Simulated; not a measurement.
**C₂H₆F₂OSi: reading failed and doubtful runs**

Aim: try 3 inputs for C₂H₆F₂OSi as typed, read how each ends, and find what has to change.

Computed with an electronic-structure code, Gaussian basis. Level: the settings change from run to run.

### 1 The relaxed structure

The structure was relaxed beforehand with PBE0-D4 in a triple-zeta def2 set.

12 atoms, charge 0, spin multiplicity 1.

Atoms are counted from 1 here; the program's logs count them from 0.

Bond lengths: C1–O2 1.429 Å, C1–H7 1.091 Å, C1–H8 1.091 Å, C1–H9 1.087 Å, O2–C3 1.348 Å, C3–F4 1.373 Å, C3–F5 1.373 Å, C3–Si6 1.926 Å, Si6–H10 1.481 Å, Si6–H11 1.481 Å, Si6–H12 1.481 Å. Angles: O2–C1–H7 110.8°, O2–C1–H8 110.8°, O2–C1–H9 105.6°, H7–C1–H8 110.0°, H7–C1–H9 109.8°, H8–C1–H9 109.8°, C1–O2–C3 116.4°, O2–C3–F4 110.7°, O2–C3–F5 110.7°, O2–C3–Si6 110.2°, F4–C3–F5 104.1°, F4–C3–Si6 110.5°, F5–C3–Si6 110.5°, C3–Si6–H10 107.5°, C3–Si6–H11 108.1°, C3–Si6–H12 108.1°, H10–Si6–H11 111.0°, H10–Si6–H12 111.0° and more.

Geometry (Å):

```xyz
12
charge 0, multiplicity 1
C    -1.5104   -0.2638    1.3377
O    -0.1725   -0.1658    0.8462
C    -0.0347    0.0848   -0.4712
F    -0.6678   -0.8787   -1.2172
F    -0.6772    1.2491   -0.8135
Si    1.8316    0.1812   -0.9367
H    -2.0433   -1.0808    0.8493
H    -2.0473    0.6740    1.1880
H    -1.4176   -0.4690    2.4016
H     1.9157    0.4558   -2.3901
H     2.4558   -1.1209   -0.6064
H     2.4448    1.2790   -0.1536
```

### 2 Attempt 1

The input, in.yaml:

```yaml
crystal:
  periodic: [false, false, false]
  atoms:
    - {symbol: C, position_ang: [-1.510437, -0.263781, 1.337742]}
    - {symbol: O, position_ang: [-0.172473, -0.165755, 0.846159]}
    - {symbol: C, position_ang: [-0.034701, 0.084791, -0.471189]}
    - {symbol: F, position_ang: [-0.667809, -0.878689, -1.217211]}
    - {symbol: F, position_ang: [-0.677218, 1.249067, -0.813534]}
    - {symbol: Si, position_ang: [1.831587, 0.181197, -0.936655]}
    - {symbol: H, position_ang: [-2.043332, -1.080799, 0.849274]}
    - {symbol: H, position_ang: [-2.047320, 0.674003, 1.187983]}
    - {symbol: H, position_ang: [-1.417576, -0.468960, 2.401593]}
    - {symbol: H, position_ang: [1.915720, 0.455782, -2.390052]}
    - {symbol: H, position_ang: [2.455783, -1.120936, -0.606381]}
    - {symbol: H, position_ang: [2.444776, 1.278981, -0.153629]}
basis:
  gaussian: {orbitals: def2-mTZVPP, final_grid: {core_spheres: 1, valence_spheres: 1, degree: 1}}
hamiltonian: {xc: {name: wB97M-V}}
scf: {lower_state_search: light}
output: {forces: true}
```

Run with:

```console
$ dft run in.yaml --threads 4 --pin off --events-out ev --progress --plain --max-ram 10444MiB
```

Log, shortened:

```text
Functional definition: wB97M-V
  name "wB97M-V"
  cite "Mardirossian & Head-Gordon, J. Chem. Phys. 144, 214110 (2016) doi:10.1063/1.4952647"
  cite "Becke, J. Chem. Phys. 107, 8554 (1997) doi:10.1063/1.475007"
  cite "Vydrov & Van Voorhis, J. Chem. Phys. 133, 244103 (2010) doi:10.1063/1.3521275"
  # Of w^i u^j: cxij and so on, Table III.
[...]
  gx(w, u) = 1 - cx + cx01*u + cx10*w
  gss(w, u) = css00 + css04*u^4 + css10*w + css20*w^2 + css43*w^4*u^3
  gos(w, u) = cos00 + cos10*w + (cos20 + cos21*u)*w^2 + (cos60 + cos61*u)*w^6
[...]
      + integral(e_c_pw_mod_opposite_spin*gos(b97_w_opposite, b97_u_opposite)) + vv10(b, c)
1415 factors; their error is unknown
411 factors; integrals over basis functions are off by at most 6.0e-6 eV
[...]
mean field -17499.00707833 eV, -643.0766488756 hartree, gradient 8.5e-5 eV, S^2 0.000000; 0 other end points of the search recorded, 0 dependent functions left out
[...]
reference -17499.00733559 eV, -643.0766583296 hartree; 29, 29 occupied and 138, 138 virtual orbitals, 1415 factors
Total energy: -17499.00733559 eV, -643.0766583296 hartree
Atom 0 at    -1.510437    -0.263781     1.337742 Å, force     1.063551     0.465169    -2.427201 eV/Å
Atom 1 at    -0.172473    -0.165755     0.846159 Å, force   -14.820863     1.655942    -9.004676 eV/Å
Atom 2 at    -0.034701     0.084791    -0.471189 Å, force    11.968395    -2.134980    11.525597 eV/Å
Atom 3 at    -0.667809    -0.878689    -1.217211 Å, force     3.630261     0.040184     0.160380 eV/Å
Atom 4 at    -0.677218     1.249067    -0.813534 Å, force     3.610174    -0.041975     0.134237 eV/Å
Atom 5 at     1.831587     0.181197    -0.936655 Å, force    -8.913920    -0.651555     3.216150 eV/Å
Atom 6 at    -2.043332    -1.080799     0.849274 Å, force     4.069793     1.417018     2.303393 eV/Å
Atom 7 at    -2.047320     0.674003     1.187983 Å, force     4.133950    -2.183135     1.606774 eV/Å
Atom 8 at    -1.417576    -0.468960     2.401593 Å, force     2.180130     1.131861    -5.741302 eV/Å
Atom 9 at     1.915720     0.455782    -2.390052 Å, force    -2.467967    -0.320050     1.648068 eV/Å
Atom 10 at     2.455783    -1.120936    -0.606381 Å, force    -2.220028    -0.228661    -1.810645 eV/Å
Atom 11 at     2.444776     1.278981    -0.153629 Å, force    -2.233475     0.850181    -1.610775 eV/Å
Dipole moment:     0.268870    -0.041972     0.222097 e Å
```

Wall time 7.5 s (4 threads of Intel Xeon Platinum 8488C, shared host).

**Diagnosis.** The run converged, but a converged run isn't a right one. The integration grid is far too coarse. Its energy carries the error of the grid. Cure: drop final_grid and take the default grid.

### 3 Attempt 2

The input, in.yaml:

```yaml
crystal:
  periodic: [false, false, false]
  atoms:
    - {symbol: C, position_ang: [-1.637732, -0.129006, 1.188613]}
    - {symbol: O, position_ang: [0.012514, 0.157316, 0.836285]}
    - {symbol: C, position_ang: [0.042050, -0.049354, -0.546617]}
    - {symbol: F, position_ang: [-0.741708, -0.907074, -0.952728]}
    - {symbol: F, position_ang: [-0.603110, 1.148839, -0.689787]}
    - {symbol: Si, position_ang: [1.658372, 0.142179, -0.828454]}
    - {symbol: H, position_ang: [-2.161986, -0.940058, 0.585531]}
    - {symbol: H, position_ang: [-2.054947, 0.507230, 1.124701]}
    - {symbol: H, position_ang: [-1.384212, -0.295515, 2.109783]}
    - {symbol: H, position_ang: [1.849999, 0.576932, -2.559558]}
    - {symbol: H, position_ang: [2.378857, -1.174437, -0.715793]}
    - {symbol: H, position_ang: [2.356448, 1.506871, -0.206452]}
basis:
  gaussian: {orbitals: ANO-RCC-VTZP}
total_charge: 1
magnetization: {spin_polarized: true, initial_magnetization: 1}
hamiltonian: {xc: {name: PBE0}, dispersion: d2}
accuracy: high
output: {forces: true}
```

Same command.

Log:

```text
Error: YAML parse error: error: line 20 column 45: hamiltonian.dispersion: `d2` is not `none`, `rvv10`, `d3bj`, `d3bjatm`, `d4` or a map `{method: …, s8: …, a1: …, a2_bohr: …}` (numbers without units, a2 in bohr) or `{method: …, functional: …}`
  --> <input>:20:45
   |
18 | total_charge: 1
19 | magnetization: {spin_polarized: true, initial_magnetization: 1}
20 | hamiltonian: {xc: {name: PBE0}, dispersion: d2}
   |                                             ^ hamiltonian.dispersion: `d2` is not `none`, `rvv10`, `d3bj`, `d3bjatm`, `d4` or a map `{method: …, s8: …, a1: …, a2_bohr: …}` (numbers without units, a2 in bohr) or `{method: …, functional: …}`
21 | accuracy: high
22 | output: {forces: true}
   |
```

Wall time 0.05 s (4 threads of Intel Xeon Platinum 8488C, shared host).

**Diagnosis.** Refused before any calculation. d2 isn't among the dispersion terms that the program offers. It also asks for charge 1 and multiplicity 2, another species or state than the molecule above. Its coordinates are also moved off the relaxed structure (shortest distance 0.76 Å, against 1.09 Å), and have to be restored too. Fix: name d3bj, d3bjatm, d4 or rvv10, or leave the key out, and set charge and spin to those of the species named.

### 4 Attempt 3

The input, in.yaml:

```yaml
crystal:
  periodic: [false, false, false]
  atoms:
    - {symbol: C, position_ang: [-1.510437, -0.263781, 1.337742]}
    - {symbol: O, position_ang: [-0.172473, -0.165755, 0.846159]}
    - {symbol: C, position_ang: [-0.034701, 0.084791, -0.471189]}
    - {symbol: F, position_ang: [-0.667809, -0.878689, -1.217211]}
    - {symbol: F, position_ang: [-0.677218, 1.249067, -0.813534]}
    - {symbol: Si, position_ang: [1.831587, 0.181197, -0.936655]}
    - {symbol: H, position_ang: [-2.043332, -1.080799, 0.849274]}
    - {symbol: H, position_ang: [-2.047320, 0.674003, 1.187983]}
    - {symbol: H, position_ang: [-1.417576, -0.468960, 2.401593]}
    - {symbol: H, position_ang: [1.915720, 0.455782, -2.390052]}
    - {symbol: H, position_ang: [2.455783, -1.120936, -0.606381]}
    - {symbol: H, position_ang: [2.444776, 1.278981, -0.153629]}
basis:
  gaussian: {orbitals: aug-cc-pVTZ}
total_charge: 3
magnetization: {spin_polarized: true, initial_magnetization: 1}
hamiltonian: {xc: {name: SPW92}}
```

Launched as before.

Log, shortened:

```text
Functional definition: SPW92
  name "SPW92"
  cite "Dirac, Proc. Camb. Phil. Soc. 26, 376 (1930) doi:10.1017/S0305004100016108"
  cite "Slater, Phys. Rev. 81, 385 (1951) doi:10.1103/PhysRev.81.385"
  cite "Perdew & Wang, Phys. Rev. B 45, 13244 (1992) doi:10.1103/PhysRevB.45.13244"
[...]
1743 factors; their error is unknown
[...]
mean field -17383.05296992 eV, -638.8154139880 hartree, gradient 3.3e-6 eV, S^2 1.715113; 12 other end points of the search recorded, 0 dependent functions left out
reference -17383.05301096 eV, -638.8154154962 hartree; 28, 27 occupied and 390, 391 virtual orbitals, 1743 factors
Total energy: -17383.05301096 eV, -638.8154154962 hartree
```

Run time: 69 s. Hardware: 4 threads of Intel Xeon Platinum 8488C, shared host; peak memory 3 GiB.

Diagnosis: It ended without an error, which proves nothing about the input. The charge is far from anything that the molecule holds. The typed spin has to follow the charge. It asks for charge +3; the species has 0. Its energy belongs to another ion. Cure: type the charge that the molecule really has.

### 5 Summary

| attempt | level | ended | cause | time |
| --- | --- | --- | --- | --- |
| 1 | wB97M-V/def2-mTZVPP | converged | the integration grid is far too coarse | 7.5 s |
| 2 | PBE0/ANO-RCC-VTZP | refused | d2 isn't among the dispersion terms that the program offers | 0.05 s |
| 3 | SPW92/aug-cc-pVTZ | converged | the charge is far from anything that the molecule holds | 69 s |

**Reading.** 2 converged, 1 refused. A refusal costs next to no computing time. The dangerous case is the input that converges on a wrong geometry, charge, spin, basis or grid: often only a look at the input shows it.
